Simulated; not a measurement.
# LiTa: a trial structure relaxed, part 2 of 4

Aim: relax a trial structure of LiTa and see where it ends, then test the end with a random kick.

DFT PBE, scalar-relativistic, plane waves, PAW.

## (6) Random kick, then relaxation

Atoms are moved at random (σ = 0.1 Å a coordinate) and the cell is strained at random (σ = 1.5 % a component).

The input, input.yaml:

```yaml
crystal:
  lattice:
    - [-0.0133801739, -2.5753379999, -2.5205292063]
    - [-2.5482786105, -0.0256881419, -2.5082212383]
    - [2.5602075642, 2.5503430496, -5.0026832883]
  atoms:
    - { symbol: Li, position: [1.0055020896, 0.9845986418, -0.0060282163] }
    - { symbol: Li, position: [0.507223859, 0.4828875923, 0.503644686] }
    - { symbol: Ta, position: [0.1935319335, 0.234224619, 0.2693962834] }
    - { symbol: Ta, position: [0.7937421179, 0.7982891469, 0.7329872469] }
basis:
  ecutwfc: 420
kpoints:
  mp_grid: { grid: [8, 8, 8] }
hamiltonian:
  xc: pbe
scf:
  occupations: { method: gaussian, width: 0.2 }
  lower_state_search: "off"
output:
  forces: true
  stress: true
  eigenvalues: true
relax:
  adjacent_minimum: "off"
  f_tol: 0.025
  max_steps: 60
  cell: { stress_tol: 0.25 }
```

The run is started by

```bash
$ dft run input.yaml --threads 1 --pin off --max-ram 2048MiB --backend cpu --events-out ev --progress --plain --runs-dir out
```

Log:

```text
Warning: RAYON_NUM_THREADS=1 ignored (pool sized by the plan → 1); use --threads N
Engine: dft, x86_64-unknown-linux-gnu
Pseudopotentials: kind: paw
Pseudopotential: Li, paw, valence charge 3, recommended cutoff 420 eV (normal), Li.paw
Pseudopotential: Ta, paw, valence charge 13, recommended cutoff 420 eV (normal), Ta.paw
Functional definition: PBE
  parameter kappa = 0.804
  parameter beta = 0.06672455060314922
  exchange = pbe_x(kappa = kappa, mu = beta*pi^2/3)
  correlation = pbe_c(beta = beta)
Crystal: 4 atoms, lattice volume = 65.497 Å³
Basis set: ecut = 420 eV, 1259 PW (Γ), exchange–correlation on 50×48×90 points (8 copies of the dense FFT grid, shifted against one another)
Bands: 20, of which v1, the nominal top of the filled ones, is band 16 counted from 1 (15 counted from 0)
Symmetry: 1 space group operations
Space group: P1 (ITA 1), of the structure as read, at distance tolerance 4.0e-5 Å
k-points: 260 of 512 (time reversal used)
Non-local potential: Li, projectors of the file, l = 0: 3, l = 1: 2, l = 2: 1
Non-local potential: Ta, projectors of the file, l = 0: 3, l = 1: 2, l = 2: 2, l = 3: 1
PAW form: soft (Blöchl's): semilocal exchange-correlation on the pseudo side does not see the compensation charge
PAW one-centre angular grid: Li, 110 points (default); XC on 64 Gauss nodes
PAW one-centre angular grid: Ta, 590 points (default); XC on 64 Gauss nodes
Initial density: superposition of atomic densities (neutral atoms: chi_scale 0, normalization atom), corrected by the library's trained network
Initial wavefunctions: pseudopotential atomic-orbital guess
Functional: x = pbe(κ = 0.804, μ = 0.2195149727645171), c = pbe(β = 0.06672455060314922)
SCF iter   1: F=—  HF=-20267.896446 eV  |F-HF|=—  |Δ(HF+E_count)|=         —  Δρ=8.92e-3  dr2=2.93e-2  ethr=1.77e-3  ⟨swp⟩=4.5  Hψ=21853  notcnv=0
preconditioner: auto → Kerker (q_TF=auto, 2.421 Å⁻¹)  [metal: Δε(μ)=0.002 eV  Ē_g=2.891 eV  σ=0.200 eV  W_gap=0.01  n_scr=16 (ndim 8)  ℏωp=15.9 eV  f_vac=0.000  D(μ)=4.44/eV (n_scr^D=42)]
SCF iter   2: F=—  HF=-20267.895320 eV  |F-HF|=—  |Δ(HF+E_count)|=   1.13e-3  Δρ=5.25e-3  dr2=1.03e-2  ethr=9.16e-5  ⟨swp⟩=1.1  Hψ=7422  notcnv=0
SCF iter   3: F=—  HF=-20267.895059 eV  |F-HF|=—  |Δ(HF+E_count)|=   2.60e-4  Δρ=5.41e-4  dr2=1.71e-4  ethr=3.23e-5  ⟨swp⟩=2.1  Hψ=6346  notcnv=0
SCF iter   4: F=—  HF=-20267.895055 eV  |F-HF|=—  |Δ(HF+E_count)|=   4.12e-6  Δρ=1.21e-4  dr2=7.58e-6  ethr=5.35e-7  ⟨swp⟩=2.4  Hψ=7274  notcnv=0
SCF iter   5: F=—  HF=-20267.895054 eV  |F-HF|=—  |Δ(HF+E_count)|=   1.02e-6  Δρ=2.40e-5  dr2=3.48e-7  ethr=2.37e-8  ⟨swp⟩=2.2  Hψ=7976  notcnv=0
SCF iter   6: F=-20267.895054 eV  HF=-20267.895054 eV  |F-HF|=1.75e-9  |Δ(HF+E_count)|=   2.10e-8  Δρ=5.06e-6  dr2=1.64e-8  ethr=3.13e-10  ⟨swp⟩=5.0  Hψ=20926  notcnv=0
SCF 1 converged in 6 iterations: F = -20267.895054 eV  dr2 = 1.64e-8
relax step   1: F+E_penalty+E_count = -20267.89505415 eV  Δ(F+E_penalty+E_count) = +0.000e0 eV  max|allowed force component| = 1.696e0 eV/Å  Δτ_max = 0.0000 Å  P = -1.930 GPa  Ω = 65.497 Å³  (6 SCF iters, dr2 threshold 1.00e-7 eV, accepted)
Crystal: 4 atoms, lattice volume = 61.958 Å³
Basis set: ecut = 420 eV, 1205 PW (Γ), exchange–correlation on 50×48×90 points (8 copies of the dense FFT grid, shifted against one another)
Initial density: handed on by an earlier stage of this run
Initial wavefunctions: those handed on with the density
iter 1 solved again at ethr=1.96e-4 eV; its pass at ethr=3.10e-3 eV (dr2=6.26e-2 eV) is discarded
SCF iter   1: F=—  HF=-20268.324185 eV  |F-HF|=—  |Δ(HF+E_count)|=         —  Δρ=1.23e-2  dr2=6.28e-2  ethr=1.96e-4  ⟨swp⟩=1.0  Hψ=33698  notcnv=0
preconditioner: auto → Kerker (q_TF=auto, 2.444 Å⁻¹)  [metal: Δε(μ)=0.003 eV  Ē_g=3.089 eV  σ=0.200 eV  W_gap=0.01  n_scr=16 (ndim 8)  ℏωp=16.3 eV  f_vac=0.000  D(μ)=4.47/eV (n_scr^D=46)]
SCF iter   2: F=—  HF=-20268.319640 eV  |F-HF|=—  |Δ(HF+E_count)|=   4.55e-3  Δρ=7.37e-3  dr2=2.52e-2  ethr=1.96e-4  ⟨swp⟩=1.0  Hψ=5200  notcnv=0
SCF iter   3: F=—  HF=-20268.316707 eV  |F-HF|=—  |Δ(HF+E_count)|=   2.93e-3  Δρ=7.76e-4  dr2=2.87e-4  ethr=7.88e-5  ⟨swp⟩=2.3  Hψ=6272  notcnv=0
SCF iter   4: F=—  HF=-20268.316686 eV  |F-HF|=—  |Δ(HF+E_count)|=   2.15e-5  Δρ=1.32e-4  dr2=6.48e-6  ethr=8.98e-7  ⟨swp⟩=2.7  Hψ=8508  notcnv=0
iter 5 did not close the SCF: its close was put off for the readings that it lacked (scf_convergence_deferred on its scf_iter line)
SCF iter   5: F=-20268.316687 eV  HF=-20268.316687 eV  |F-HF|=2.74e-8  |Δ(HF+E_count)|=   9.45e-7  Δρ=2.20e-5  dr2=2.63e-7  ethr=2.03e-8  ⟨swp⟩=2.1  Hψ=8502  notcnv=0
SCF iter   6: F=-20268.316687 eV  HF=-20268.316687 eV  |F-HF|=1.46e-9  |Δ(HF+E_count)|=   6.26e-9  Δρ=3.59e-6  dr2=7.44e-9  ethr=8.23e-10  ⟨swp⟩=2.3  Hψ=20214  notcnv=0
SCF 2 converged in 6 iterations: F = -20268.316687 eV  dr2 = 7.44e-9
relax step   2: F+E_penalty+E_count = -20268.31668698 eV  Δ(F+E_penalty+E_count) = -4.216e-1 eV  max|allowed force component| = 2.309e-1 eV/Å  Δτ_max = 0.1948 Å  P = +2.010 GPa  Ω = 61.958 Å³  energy of the carried Pulay correction = +6.462e-4 eV  (6 SCF iters, dr2 threshold 4.00e-7 eV, accepted)
Crystal: 4 atoms, lattice volume = 62.247 Å³
iter 1 solved again at ethr=1.96e-4 eV; its pass at ethr=3.10e-3 eV (dr2=6.26e-2 eV) is discarded
SCF iter   1: F=—  HF=-20268.629942 eV  |F-HF|=—  |Δ(HF+E_count)|=         —  Δρ=8.04e-3  dr2=6.31e-2  ethr=1.96e-4  ⟨swp⟩=1.0  Hψ=33719  notcnv=0
preconditioner: auto → Kerker (q_TF=auto, 2.442 Å⁻¹)  [metal: Δε(μ)=0.001 eV  Ē_g=3.095 eV  σ=0.200 eV  W_gap=0.00  n_scr=16 (ndim 8)  ℏωp=16.3 eV  f_vac=0.000  D(μ)=3.45/eV (n_scr^D=28)]
SCF iter   2: F=—  HF=-20268.625502 eV  |F-HF|=—  |Δ(HF+E_count)|=   4.44e-3  Δρ=4.48e-3  dr2=1.63e-2  ethr=1.96e-4  ⟨swp⟩=1.0  Hψ=5200  notcnv=0
SCF iter   3: F=—  HF=-20268.624089 eV  |F-HF|=—  |Δ(HF+E_count)|=   1.41e-3  Δρ=7.22e-4  dr2=3.28e-4  ethr=5.11e-5  ⟨swp⟩=1.9  Hψ=5773  notcnv=0
SCF iter   4: F=—  HF=-20268.624073 eV  |F-HF|=—  |Δ(HF+E_count)|=   1.60e-5  Δρ=1.30e-4  dr2=1.06e-5  ethr=1.02e-6  ⟨swp⟩=2.1  Hψ=6373  notcnv=0
iter 5 did not close the SCF: its close was put off for the readings that it lacked (scf_convergence_deferred on its scf_iter line)
SCF iter   5: F=-20268.624072 eV  HF=-20268.624072 eV  |F-HF|=9.67e-8  |Δ(HF+E_count)|=   6.85e-7  Δρ=2.35e-5  dr2=3.52e-7  ethr=3.33e-8  ⟨swp⟩=2.3  Hψ=8944  notcnv=0
SCF iter   6: F=-20268.624072 eV  HF=-20268.624072 eV  |F-HF|=2.02e-9  |Δ(HF+E_count)|=   4.63e-8  Δρ=4.82e-6  dr2=1.42e-8  ethr=1.10e-9  ⟨swp⟩=3.4  Hψ=24130  notcnv=0
SCF 3 converged in 6 iterations: F = -20268.624072 eV  dr2 = 1.42e-8
relax step   3: F+E_penalty+E_count = -20268.62407232 eV  Δ(F+E_penalty+E_count) = -3.074e-1 eV  max|allowed force component| = 3.314e-1 eV/Å  Δτ_max = 0.0349 Å  P = +0.912 GPa  Ω = 62.247 Å³  energy of the carried Pulay correction = +5.920e-4 eV  (6 SCF iters, dr2 threshold 4.00e-7 eV, accepted)
[... from here on, the SCF cycles and remarks between the steps are left out ...]
relax step   4: F+E_penalty+E_count = -20269.05510316 eV  Δ(F+E_penalty+E_count) = -4.310e-1 eV  max|allowed force component| = 2.197e-1 eV/Å  Δτ_max = 0.0236 Å  P = +1.620 GPa  Ω = 61.548 Å³  energy of the carried Pulay correction = +7.232e-4 eV  (6 SCF iters, dr2 threshold 4.00e-7 eV, accepted)
relax step   5: F+E_penalty+E_count = -20269.46489245 eV  Δ(F+E_penalty+E_count) = -4.098e-1 eV  max|allowed force component| = 3.249e-1 eV/Å  Δτ_max = 0.0087 Å  P = +3.214 GPa  Ω = 60.611 Å³  energy of the carried Pulay correction = +9.015e-4 eV  (6 SCF iters, dr2 threshold 4.00e-7 eV, accepted)
relax step   6: F+E_penalty+E_count = -20269.86702074 eV  Δ(F+E_penalty+E_count) = -4.021e-1 eV  max|allowed force component| = 5.273e-1 eV/Å  Δτ_max = 0.0395 Å  P = +3.629 GPa  Ω = 60.175 Å³  energy of the carried Pulay correction = +9.855e-4 eV  (6 SCF iters, dr2 threshold 4.00e-7 eV, accepted)
relax step   7: F+E_penalty+E_count = -20270.26512022 eV  Δ(F+E_penalty+E_count) = -3.981e-1 eV  max|allowed force component| = 3.667e-1 eV/Å  Δτ_max = 0.0671 Å  P = +3.623 GPa  Ω = 59.842 Å³  energy of the carried Pulay correction = +1.050e-3 eV  (6 SCF iters, dr2 threshold 4.00e-7 eV, accepted)
relax step   8: F+E_penalty+E_count = -20270.64749475 eV  Δ(F+E_penalty+E_count) = -3.824e-1 eV  max|allowed force component| = 8.590e-2 eV/Å  Δτ_max = 0.0513 Å  P = +3.502 GPa  Ω = 59.651 Å³  energy of the carried Pulay correction = +1.087e-3 eV  (6 SCF iters, dr2 threshold 4.00e-7 eV, accepted)
relax step   9: F+E_penalty+E_count = -20270.93632256 eV  Δ(F+E_penalty+E_count) = -2.888e-1 eV  max|allowed force component| = 2.696e-1 eV/Å  Δτ_max = 0.0249 Å  P = +4.434 GPa  Ω = 59.076 Å³  energy of the carried Pulay correction = +1.200e-3 eV  (6 SCF iters, dr2 threshold 4.00e-7 eV, accepted)
relax step  10: F+E_penalty+E_count = -20271.06705880 eV  Δ(F+E_penalty+E_count) = -1.307e-1 eV  max|allowed force component| = 3.280e-1 eV/Å  Δτ_max = 0.0542 Å  P = -0.156 GPa  Ω = 61.398 Å³  energy of the carried Pulay correction = +7.515e-4 eV  (6 SCF iters, dr2 threshold 4.00e-7 eV, accepted)
relax step  11: F+E_penalty+E_count = -20271.15363433 eV  Δ(F+E_penalty+E_count) = -8.658e-2 eV  max|allowed force component| = 6.499e-2 eV/Å  Δτ_max = 0.0272 Å  P = -0.365 GPa  Ω = 61.506 Å³  energy of the carried Pulay correction = +7.313e-4 eV  (6 SCF iters, dr2 threshold 4.00e-7 eV, accepted)
relax step  12: F+E_penalty+E_count = -20271.17247763 eV  Δ(F+E_penalty+E_count) = -1.884e-2 eV  max|allowed force component| = 2.523e-3 eV/Å  Δτ_max = 0.0064 Å  P = +0.033 GPa  Ω = 61.346 Å³  energy of the carried Pulay correction = +7.614e-4 eV  (6 SCF iters, dr2 threshold 4.00e-7 eV, accepted)
relax step  13: F+E_penalty+E_count = -20271.17752239 eV  Δ(F+E_penalty+E_count) = -5.045e-3 eV  max|allowed force component| = 1.228e-2 eV/Å  Δτ_max = 0.0044 Å  P = -0.054 GPa  Ω = 61.397 Å³  energy of the carried Pulay correction = +7.518e-4 eV  (6 SCF iters, dr2 threshold 4.00e-7 eV, accepted)
relax step  14: F+E_penalty+E_count = -20271.18310750 eV  Δ(F+E_penalty+E_count) = -5.585e-3 eV  max|allowed force component| = 1.689e-2 eV/Å  Δτ_max = 0.0052 Å  P = +0.174 GPa  Ω = 61.260 Å³  energy of the carried Pulay correction = +7.778e-4 eV  (6 SCF iters, dr2 threshold 4.00e-7 eV, accepted)
Crystal: 4 atoms, lattice volume = 61.393 Å³
Basis set: ecut = 420 eV, 1209 PW (Γ), exchange–correlation on 50×48×90 points (8 copies of the dense FFT grid, shifted against one another)
iter 1 solved again at ethr=1.38e-5 eV; its pass at ethr=3.10e-3 eV (dr2=4.40e-3 eV) is discarded
SCF iter   1: F=—  HF=-20271.189348 eV  |F-HF|=—  |Δ(HF+E_count)|=         —  Δρ=2.65e-3  dr2=4.50e-3  ethr=1.38e-5  ⟨swp⟩=2.1  Hψ=35021  notcnv=0
preconditioner: auto → Kerker (q_TF=auto, 2.448 Å⁻¹)  [metal: Δε(μ)=0.004 eV  Ē_g=3.562 eV  σ=0.200 eV  W_gap=0.01  n_scr=12 (ndim 8)  ℏωp=16.4 eV  f_vac=0.000  D(μ)=3.67/eV (n_scr^D=38)]
SCF iter   2: F=—  HF=-20271.188487 eV  |F-HF|=—  |Δ(HF+E_count)|=   8.60e-4  Δρ=1.49e-3  dr2=1.39e-3  ethr=1.38e-5  ⟨swp⟩=1.1  Hψ=5345  notcnv=0
SCF iter   3: F=—  HF=-20271.188149 eV  |F-HF|=—  |Δ(HF+E_count)|=   3.38e-4  Δρ=2.56e-4  dr2=1.21e-4  ethr=4.35e-6  ⟨swp⟩=2.1  Hψ=7685  notcnv=0
SCF iter   4: F=—  HF=-20271.188162 eV  |F-HF|=—  |Δ(HF+E_count)|=   1.29e-5  Δρ=1.14e-4  dr2=4.91e-6  ethr=3.79e-7  ⟨swp⟩=2.2  Hψ=7834  notcnv=0
SCF iter   5: F=—  HF=-20271.188162 eV  |F-HF|=—  |Δ(HF+E_count)|=   7.31e-9  Δρ=2.50e-5  dr2=7.26e-7  ethr=1.53e-8  ⟨swp⟩=2.3  Hψ=9364  notcnv=0
SCF iter   6: F=-20271.188162 eV  HF=-20271.188162 eV  |F-HF|=2.03e-8  |Δ(HF+E_count)|=   1.32e-7  Δρ=7.00e-6  dr2=4.25e-8  ethr=1.25e-9  ⟨swp⟩=5.9  Hψ=23814  notcnv=0
SCF 15 converged in 6 iterations: F = -20271.188162 eV  dr2 = 4.25e-8
relax step  15: F+E_penalty+E_count = -20271.18816191 eV  Δ(F+E_penalty+E_count) = -5.054e-3 eV  max|allowed force component| = 2.700e-2 eV/Å  Δτ_max = 0.0082 Å  P = -0.012 GPa  Ω = 61.393 Å³  energy of the carried Pulay correction = +7.526e-4 eV  (6 SCF iters, dr2 threshold 4.00e-7 eV, accepted)
Step cancelled. What follows is not a result of the run: it is the report of the last solve that finished, which converged after 6 SCF iterations.
Free energy (F): -20271.188162 eV
Harris-Foulkes:  -20271.188162 eV  (|F-HF|=2.03e-8)
Internal energy: -20271.114589 eV  (E = F + TS)
E sigma→0 (E₀):  -20271.151376 eV
Entropy (-TS):   -0.073573 eV (-18.393 meV/atom)
Fermi energy:    11.911166 eV
--- Per-component energies (eV) ---
  E_band       = -496.018153
  E_kinetic    = 775.998443
  E_local      = -1774.591121  (includes V_loc(G=0)·N_el)
  E_nonlocal   = -34.945361
  E_hartree    = 610.876850
  E_xc         = -456.767840
  E_vxc        = -433.724589  (∫ρ·V_xc dr)
  E_paw        = -16835.065585  (= ΣΔE_a)
  E_vpaw       = -250.511543  (= ΣTr[D̂ρ^β])
  E_aug_tail   = 0.001449  (compensation charges beyond the density's cutoff)
  E_ewald      = -2556.621423
  E_smearing   = -0.073573  (= −TS)
  E_closure    = -0.000000  (closes the sum)
  Σ components = -20271.188162   (vs F -20271.188162, Δ=0.00e0)
--- Forces (eV/Å), atoms counted from 1 ---
  atom   1  Li     0.00262756    -0.01525657     0.01949201
  atom   2  Li     0.00851751    -0.00567696     0.01452453
  atom   3  Ta     0.00733601     0.02575137    -0.02700603
  atom   4  Ta    -0.01848251    -0.00481474    -0.00701908
  max |Σ_I F_I| component: 8.57e-6 eV/Å
--- Stress (GPa, compression-positive) ---
        0.151392       0.096216      -0.219062
        0.096216      -0.212313      -0.127848
       -0.219062      -0.127849      -0.064670
  P = ⅓ Tr σ = -0.0419 GPa (-0.419 kbar)
--- Band table (eV; the first three rows and the last of 260) ---
  k-point 0: bands = ["-55.5911", "-55.5312", "-32.4896", "-32.4723", "-22.5291", "-22.1847", "-22.0808", "-21.6254", "-21.5473", "-21.4671", "5.5090", "8.2228", "9.7980", "9.9566", "10.3448", "11.0104", "12.2585", "14.4377", "14.6918", "15.6401"]
  k-point 1: bands = ["-55.5888", "-55.5335", "-32.4892", "-32.4730", "-22.4968", "-22.1808", "-22.0848", "-21.6622", "-21.5444", "-21.4702", "5.6110", "8.1025", "9.8649", "10.0253", "10.4319", "10.9608", "12.2557", "14.1372", "14.5270", "15.8946"]
  k-point 2: bands = ["-55.5824", "-55.5400", "-32.4874", "-32.4745", "-22.4038", "-22.1692", "-22.0958", "-21.7651", "-21.5359", "-21.4788", "5.8990", "7.7786", "10.0041", "10.2853", "10.6535", "10.8661", "12.1611", "13.3043", "14.7905", "15.9519"]
  k-point 259: bands = ["-55.4896", "-55.4879", "-32.4625", "-32.4568", "-22.5257", "-22.5239", "-22.0423", "-22.0405", "-21.9782", "-21.9686", "9.8422", "9.8471", "9.9217", "9.9363", "11.3045", "11.3143", "12.7922", "12.8055", "15.0725", "15.0796"]
End of that report.
Error: SIGTERM received: cancelled by the caller after 15 completed ionic steps
```

It took 4 min on 1 thread of Intel Xeon 6975P-C (Granite Rapids), shared host.


## (7) The kicked end on a coarse mesh

The end of the kicked run is made exact in the group found at a tolerance of 0.05 Å and reduced to its primitive cell.

The input, input.yaml:

```yaml
crystal:
  lattice:
    - [1.9729268555, -1.9851931083, 0.0]
    - [1.9729268555, 1.9851931083, 0.0]
    - [-0.1629296736, 0.0, 3.9192658847]
  atoms:
    - { symbol: Li, position: [0.0, 0.0, 0.5] }
    - { symbol: Ta, position: [0.5, 0.5, 0.0] }
basis:
  ecutwfc: 420
kpoints:
  mp_grid: { grid: [6, 6, 4] }
hamiltonian:
  xc: pbe
scf:
  occupations: { method: gaussian, width: 0.1 }
  lower_state_search: "off"
output:
  forces: true
  stress: true
  eigenvalues: true
```

The run is started by

```bash
$ dft run input.yaml --threads 1 --pin off --max-ram 2048MiB --backend cpu --events-out ev --progress --plain --runs-dir out
```

Log, shortened:

```text
[...]
SCF converged after 6 iterations
Free energy (F): -10135.669277 eV
[...]
E sigma→0 (E₀):  -10135.665440 eV
Entropy (-TS):   -0.007672 eV (-3.836 meV/atom)
Fermi energy:    11.965616 eV
[...]
--- Forces (eV/Å), atoms counted from 1 ---
  atom   1  Li     0.00000000     0.00000000     0.00000000
  atom   2  Ta     0.00000000     0.00000000     0.00000000
[...]
--- Stress (GPa, compression-positive) ---
        0.455069       0.000000       3.187856
        0.000000       0.038876      -0.000000
        3.187857      -0.000000       4.880245
  P = ⅓ Tr σ = 1.7914 GPa (17.914 kbar)
--- Band table (eV; the first three rows and the last of 47) ---
  k-point 0: bands = ["-55.5539", "-32.4765", "-22.1603", "-21.5742", "-21.5672", "5.5002", "9.7925", "9.9555", "14.6674", "15.7373", "15.7626", "17.7101"]
[...]
```

It took 0.7 s on 1 thread of Intel Xeon 6975P-C (Granite Rapids), shared host; peak memory 0.36 GiB.

The probe gives pressure 1.8 GPa, largest force 0.00 eV/Å, gap on this mesh none (metal). A guess like this is first relaxed loosely on the coarse mesh.

(Part 2 of 4 ends here.)
